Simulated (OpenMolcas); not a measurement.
# Pr³⁺: CASSCF and CASPT2 terms and fine-structure levels

Aim: the low terms and levels of Pr³⁺, with their order and spacing, then second-order correlation under several settings.

Method: state-averaged CASSCF and CASPT2, spin-orbit coupling by RASSI with atomic mean-field integrals. Code: OpenMolcas 26.06.

## 1. Starting point

- Species: Pr³⁺ (praseodymium, Z = 59, 56 electrons)
- Basis: ANO-RCC-VTZP [8s7p5d3f2g1h], 104 functions
- Scalar Hamiltonian: DKH2, point nucleus
- Inactive shells: 1s 2s 2p 3s 3p 3d 4s 4p 4d 5s 5p
- Active space: 2 electrons in 7 orbitals (4f)
- Some configurations of this space: 4f2
- Orbitals: optimised for each spin and parity, averaged over all roots

The outer shells:

4f2
```
4f [↑ ][↑ ][  ][  ][  ][  ][  ]
```

The work runs as a chain of OpenMolcas steps in one folder; each step below is one input file. Labels, J, g values, rates, χT and fits are worked out afterwards by a script from the matrices that RASSI stores.

## 2. One- and two-electron integrals

File a.inp:

```
&GATEWAY
Coord
1

Pr 0.0 0.0 0.0
Basis=ANO-RCC-VTZP
Group=XYZ
NoMove
AngMom=0.0 0.0 0.0
AMFI
&SEWARD
```

The run is started by

```
> OMP_NUM_THREADS=1 MOLCAS_MEM=2252 MOLCAS_PROJECT=a pymolcas a.inp > a.log
```

The program printed:

```text
Basis set label: PR.ANO-RCC...8S7P5D3F2G1H.

      Electronic valence basis set:
      ------------------
      Associated Effective Charge  59.000000 au
      Associated Actual Charge     59.000000 au
      Nuclear Model: Point charge

      Shell  nPrim  nBasis  Cartesian Spherical Contaminant
         s      25       8        X
         p      22       7        X
         d      15       5                 X
         f      11       3                 X
         g       4       2                 X
         h       2       1                 X
                  Relativistic Douglas-Kroll-Hess integrals:
                    - DKH order of Hamiltonian: 2
                    - DKH order of Properties : 0
                  Atomic mean-field integrals
```

## 3. CASSCF: triplets of even parity, 21 roots

File a.inp:

```
&RASSCF
FileOrb=start.orb
Symmetry=1
Spin=3
nActEl=2 0 0
Inactive=15 12
Ras2=0 7
CIRoot=21 21 1
SDav=21
CIMx=300
Iter=120 100
PrWF=0.3
OrbListing=Nothing
MaxOrb=0
Atom
>>> COPY $Project.JobIph JOB001
```

The run is started by

```
> OMP_NUM_THREADS=1 MOLCAS_MEM=2252 MOLCAS_PROJECT=a pymolcas a.inp > a.log
```

start.orb holds the contracted functions of the basis, ordered by shell, or the orbitals of the step before.

The program printed, shortened:

```text
[...]
      Number of active orbitals                  7
[...]
      Spin quantum number                      1.0
[...]
      Active orbitals                            0   7
[...]
      Number of CSFs                            21
      Number of root(s) required                21
[...]
      Convergence after 11 iterations
[...]
      Natural orbitals and occupation numbers for root  1
      sym 2:  -0.000000   0.394696   0.394696   0.018910   0.018910   0.586394   0.586394
      Natural orbitals and occupation numbers for root  2
      sym 2:   0.467063   0.530894   0.467063  -0.000000   0.002043   0.530894   0.002043
      Natural orbitals and occupation numbers for root  3
      sym 2:   0.000338   0.512831   0.486831   0.486831   0.000338   0.512831   0.000000
::    RASSCF root number  1 Total energy:  -9228.48556478
::    RASSCF root number  2 Total energy:  -9228.48556478
::    RASSCF root number  3 Total energy:  -9228.48556478
[...]
::    RASSCF root number 18 Total energy:  -9228.45832158
::    RASSCF root number 19 Total energy:  -9228.35842985
::    RASSCF root number 20 Total energy:  -9228.35842985
::    RASSCF root number 21 Total energy:  -9228.35842985
```

## 4. Reference wave functions, singlets of even parity, 28 roots

File a.inp:

```
&RASSCF
FileOrb=start.orb
Symmetry=1
Spin=1
nActEl=2 0 0
Inactive=15 12
Ras2=0 7
CIRoot=28 28 1
SDav=28
CIMx=300
Iter=120 100
PrWF=0.3
OrbListing=Nothing
MaxOrb=0
Atom
>>> COPY $Project.JobIph JOB002
```

The run is started by

```
> OMP_NUM_THREADS=1 MOLCAS_MEM=2252 MOLCAS_PROJECT=a pymolcas a.inp > a.log
```

The program printed, shortened:

```text
[...]
      Number of active orbitals                  7
[...]
      Spin quantum number                      0.0
[...]
      Active orbitals                            0   7
[...]
      Number of CSFs                            28
      Number of root(s) required                28
[...]
      Convergence after  9 iterations
[...]
      Natural orbitals and occupation numbers for root  1
      sym 2:   0.014438   0.641975   0.021802   0.167634   0.119510   0.464455   0.570186
      Natural orbitals and occupation numbers for root  2
      sym 2:   0.093519   0.487623   0.000026   0.641716   0.384044   0.358151   0.034921
      Natural orbitals and occupation numbers for root  3
      sym 2:   0.012421   0.742726   0.068458   0.598337   0.035374   0.397755   0.144930
::    RASSCF root number  1 Total energy:  -9228.45415539
::    RASSCF root number  2 Total energy:  -9228.45415539
::    RASSCF root number  3 Total energy:  -9228.45415539
[...]
::    RASSCF root number 25 Total energy:  -9228.36999080
::    RASSCF root number 26 Total energy:  -9228.36999080
::    RASSCF root number 27 Total energy:  -9228.36999080
::    RASSCF root number 28 Total energy:  -9228.20554534
```

## 5. State interaction with spin-orbit coupling

File a.inp:

```
&RASSI
NrOfJobIphs=2 18 14
1 2 3 4 5 6 7 8 9 10 11 12 13 14 15 16 17 18
1 2 3 4 5 6 7 8 9 10 11 12 13 14
IphNames
JOB001
JOB002
EJob
SpinOrbit
DIPRint=1.0
SOCoupling=1000.0
Subsets=2
MEES
Property=10
'ANGMOM' 1 'ANGMOM' 2 'ANGMOM' 3 'MLTPL  1' 1 'MLTPL  1' 2 'MLTPL  1' 3
'AMFI' 1 'AMFI' 2 'AMFI' 3 'MLTPL  2' 6
SOProperty=3
'ANGMOM' 1 'ANGMOM' 2 'ANGMOM' 3
```

The program printed, shortened:

```text
SPIN-FREE ENERGIES:
  (Shifted by EMIN (a.u.) =      -9228.4855647828)
 SF State       Relative EMIN(au)   Rel lowest level(eV)    D:o, cm**(-1)      L_eff
     1             0.0000000000        0.0000000000              0.0000         5.0
     2             0.0000000000        0.0000000000              0.0000         5.0
     3             0.0000000000        0.0000000000              0.0000         5.0
     4             0.0000000000        0.0000000000              0.0000         5.0
     5             0.0000000000        0.0000000000              0.0000         5.0
     6             0.0000000000        0.0000000000              0.0000         5.0
     7             0.0000000000        0.0000000000              0.0000         5.0
     8             0.0000000000        0.0000000000              0.0000         5.0
     9             0.0000000000        0.0000000000              0.0000         5.0
    10             0.0000000000        0.0000000000              0.0000         5.0
[...]
Eigenvalues of complex Hamiltonian:
   -----------------------------------
  (Shifted by EMIN (a.u.) =      -9228.4855647828)
 SO State       Relative EMIN(au)   Rel lowest level(eV)    D:o, cm**(-1)     J-value
     1            -0.0122193885        0.0000000000              0.0000         3.2
     2            -0.0122193885        0.0000000000              0.0000         2.9
     3            -0.0122193885        0.0000000000              0.0000         3.6
     4            -0.0122193885        0.0000000000              0.0000         2.9
     5            -0.0122193885        0.0000000000              0.0000         3.6
     6            -0.0122193885        0.0000000000              0.0000         3.2
     7            -0.0122193885        0.0000000000              0.0000         3.1
     8            -0.0122193885        0.0000000000              0.0000         2.9
     9            -0.0122193885        0.0000000000              0.0000         3.1
    10            -0.0018593374        0.2819113513           2273.7684         3.8
    11            -0.0018593374        0.2819113513           2273.7684         2.5
[...]
```

Time for these steps: 11 s (1 thread of Arm Neoverse V2, shared host).

Spin-free terms, from the roots grouped by L:

```csv
configuration,term,E (cm-1)
4f2,3H,0.0
4f2,3F,5979
4f2,1G,6894
```

Fine-structure levels, from the RASSI matrices grouped by J:

| Configuration | Term | J | E (cm-1) | g | Leading % | Second |
| --- | --- | --- | --- | --- | --- | --- |
| 4f2 | 3H | 4 | 0.0 | 0.805 | 98 | 2 1G |
| 4f2 | 3H | 5 | 2274 | 1.033 | 100 |  |
| 4f2 | 3H | 6 | 4722 | 1.167 | 100 |  |
| 4f2 | 3F | 2 | 6796 | 0.670 | 99 |  |
| 4f2 | 3F | 3 | 8253 | 1.084 | 100 |  |
| 4f2 | 1G | 4 | 8317 | 1.118 | 50 | 49 3F |
| 4f2 | 3F | 4 | 11377 | 1.127 | 51 | 48 1G |

The table of levels holds 7 of 8 computed; the rest, higher up, is left out.

Transitions at CASSCF energies (vacuum wavelengths; branching counts decays inside the model space alone):

| upper | lower | type | λ (nm) | A (s-1) | branching % |
| --- | --- | --- | --- | --- | --- |
| 4f2 3F4 | 4f2 3H4 | M1 | 879 | 1.50e-01 | 16.2 |
| 4f2 3F4 | 4f2 3H5 | M1 | 1099 | 2.05e-01 | 22.2 |
| 4f2 3F4 | 4f2 3H5 | E2 | 1099 | 1.01e-04 | 0.0 |
| 4f2 1G4 | 4f2 3H4 | M1 | 1202 | 2.75e-01 | 69.8 |
| 4f2 1G4 | 4f2 3H4 | E2 | 1202 | 2.31e-05 | 0.0 |
| 4f2 3F3 | 4f2 3H4 | M1 | 1212 | 8.78e-03 | 10.0 |
| 4f2 3F3 | 4f2 3H4 | E2 | 1212 | 1.09e-04 | 0.1 |
| 4f2 3F2 | 4f2 3H4 | E2 | 1471 | 4.44e-04 | 100.0 |
| 4f2 3F4 | 4f2 3H6 | E2 | 1503 | 1.84e-04 | 0.0 |
| 4f2 1G4 | 4f2 3H5 | M1 | 1655 | 1.19e-01 | 30.2 |
| 4f2 3F3 | 4f2 3H5 | E2 | 1672 | 2.08e-04 | 0.2 |
| 4f2 3F4 | 4f2 3F3 | M1 | 3201 | 3.19e-01 | 34.4 |
| 4f2 3F4 | 4f2 1G4 | M1 | 3268 | 2.51e-01 | 27.2 |
| 4f2 3H6 | 4f2 3H5 | M1 | 4084 | 3.31e-01 | 100.0 |
| 4f2 3H5 | 4f2 3H4 | M1 | 4398 | 3.05e-01 | 100.0 |
| 4f2 3F3 | 4f2 3F2 | M1 | 6863 | 7.87e-02 | 89.6 |

## 6. CASPT2: IPEA 0.35, sigma1 regulariser 0.2 (closed shells correlated: 4d 5s 5p), extended multistate

File a.inp:

```
>>> COPY JOB001 $Project.JobIph
&CASPT2
XMultistate=18 1 2 3 4 5 6 7 8 9 10 11 12 13 14 15 16 17 18
Frozen=9 9
IPEA=0.35
Sig1=0.2
MaxIter=60
WThr=0.0 0.3 0.05
PrWF=0.5
NoMix
>>> COPY JOB002 $Project.JobIph
&CASPT2
XMultistate=14 1 2 3 4 5 6 7 8 9 10 11 12 13 14
Frozen=9 9
IPEA=0.35
Sig1=0.2
MaxIter=60
WThr=0.0 0.3 0.05
PrWF=0.5
NoMix
```

The run is started by

```
> OMP_NUM_THREADS=1 MOLCAS_MEM=2252 MOLCAS_PROJECT=a pymolcas a.inp > a.log
```

The program printed:

```text
Orbital specifications:
      -----------------------

      Symmetry species                           1   2
                                                ag  au
      Frozen orbitals                            9   9
      Inactive orbitals                          6   3
      Active orbitals                            0   7
      Secondary orbitals                        36  34
      Deleted orbitals                           0   0
      Number of basis functions                 51  53
Type of calculation                        XMS-CASPT2
      Fock operator                              state-average
      IPEA shift                                 0.35
      Real shift                                 0.00
      Imaginary shift                            0.00
      Sigma^1 regularizer                        0.20
      The input orbitals will be transformed to quasi-canonical
      The input states will be rotated to diagonalize the Fock operator
Reference energy:       -9228.4855647828
      E2 (Non-variational):      -0.7094332820
      Shift correction:           0.0001761602
      E2 (Variational):          -0.7092571218
      Total energy:           -9229.1948219046
      Residual norm:              0.0000002775
      Reference weight:           0.89577
      Contributions to the CASPT2 correlation energy
      Active & Virtual Only:         -0.0056240155
      One Inactive Excited:          -0.1431946831
      Two Inactive Excited:          -0.5606145835
Reference energy:       -9228.4855647828
      E2 (Non-variational):      -0.7045251506
      Shift correction:          -0.0000187276
      E2 (Variational):          -0.7045438782
      Total energy:           -9229.1901086610
      Residual norm:              0.0000008247
      Reference weight:           0.89878
      Contributions to the CASPT2 correlation energy
      Active & Virtual Only:         -0.0052380910
      One Inactive Excited:          -0.1399135613
      Two Inactive Excited:          -0.5593734983
::    XMS-CASPT2 Root  1     Total energy:  -9229.19569044
::    XMS-CASPT2 Root  2     Total energy:  -9229.19493511
::    XMS-CASPT2 Root  3     Total energy:  -9229.19406623
::    XMS-CASPT2 Root  4     Total energy:  -9229.19298636
::    XMS-CASPT2 Root  5     Total energy:  -9229.19255112
::    XMS-CASPT2 Root  6     Total energy:  -9229.19132230
::    XMS-CASPT2 Root  7     Total energy:  -9229.19086926
::    XMS-CASPT2 Root  8     Total energy:  -9229.19054423
::    XMS-CASPT2 Root  9     Total energy:  -9229.19003668
::    XMS-CASPT2 Root 10     Total energy:  -9229.18905650
::    XMS-CASPT2 Root 11     Total energy:  -9229.18817739
::    XMS-CASPT2 Root 12     Total energy:  -9229.17064892
::    XMS-CASPT2 Root 13     Total energy:  -9229.16985857
::    XMS-CASPT2 Root 14     Total energy:  -9229.16810265
::    XMS-CASPT2 Root 15     Total energy:  -9229.16688476
::    XMS-CASPT2 Root 16     Total energy:  -9229.16637762
::    XMS-CASPT2 Root 17     Total energy:  -9229.16469388
::    XMS-CASPT2 Root 18     Total energy:  -9229.16410152
Orbital specifications:
      -----------------------

      Symmetry species                           1   2
                                                ag  au
      Frozen orbitals                            9   9
      Inactive orbitals                          6   3
      Active orbitals                            0   7
      Secondary orbitals                        36  34
      Deleted orbitals                           0   0
      Number of basis functions                 51  53
Type of calculation                        XMS-CASPT2
      Fock operator                              state-average
      IPEA shift                                 0.35
      Real shift                                 0.00
      Imaginary shift                            0.00
      Sigma^1 regularizer                        0.20
      The input orbitals will be transformed to quasi-canonical
      The input states will be rotated to diagonalize the Fock operator
Reference energy:       -9228.4541553889
      E2 (Non-variational):      -0.7137733206
      Shift correction:           0.0013790100
      E2 (Variational):          -0.7123943106
      Total energy:           -9229.1665496995
      Residual norm:              0.0000002105
      Reference weight:           0.88806
      Contributions to the CASPT2 correlation energy
      Active & Virtual Only:         -0.0094326114
      One Inactive Excited:          -0.1405667265
      Two Inactive Excited:          -0.5637739827
Reference energy:       -9228.4541553889
      E2 (Non-variational):      -0.7142959444
      Shift correction:           0.0014061028
      E2 (Variational):          -0.7128898416
      Total energy:           -9229.1670452305
      Residual norm:              0.0000002116
      Reference weight:           0.88766
      Contributions to the CASPT2 correlation energy
      Active & Virtual Only:         -0.0094891903
      One Inactive Excited:          -0.1411161128
      Two Inactive Excited:          -0.5636906413
::    XMS-CASPT2 Root  1     Total energy:  -9229.16387551
::    XMS-CASPT2 Root  2     Total energy:  -9229.16339219
::    XMS-CASPT2 Root  3     Total energy:  -9229.16329832
::    XMS-CASPT2 Root  4     Total energy:  -9229.16293404
::    XMS-CASPT2 Root  5     Total energy:  -9229.16257040
::    XMS-CASPT2 Root  6     Total energy:  -9229.16152391
::    XMS-CASPT2 Root  7     Total energy:  -9229.16122049
::    XMS-CASPT2 Root  8     Total energy:  -9229.16062493
::    XMS-CASPT2 Root  9     Total energy:  -9229.15975149
::    XMS-CASPT2 Root 10     Total energy:  -9229.11194274
::    XMS-CASPT2 Root 11     Total energy:  -9229.11085428
::    XMS-CASPT2 Root 12     Total energy:  -9229.11054133
::    XMS-CASPT2 Root 13     Total energy:  -9229.10911962
::    XMS-CASPT2 Root 14     Total energy:  -9229.10826188
```

Time for this run: 22 s (1 thread of Arm Neoverse V2, shared host).


Levels with spin-orbit coupling, from the RASSI matrix with the averaged CASPT2 term energies on its diagonal:

```
Configuration  Term  J  E (cm-1)      g  Leading %
          4f2    3H  4       0.0  0.805         97
          4f2    3H  5      2280  1.033        100
          4f2    3H  6      4730  1.167        100
          4f2    3F  2      6120  0.672         98
          4f2    3F  3      7610  1.084        100
          4f2    3F  4      7810  1.129         53
          4f2    1G  4     10870  1.116         52
```

(Continued in part 2 of 2.)
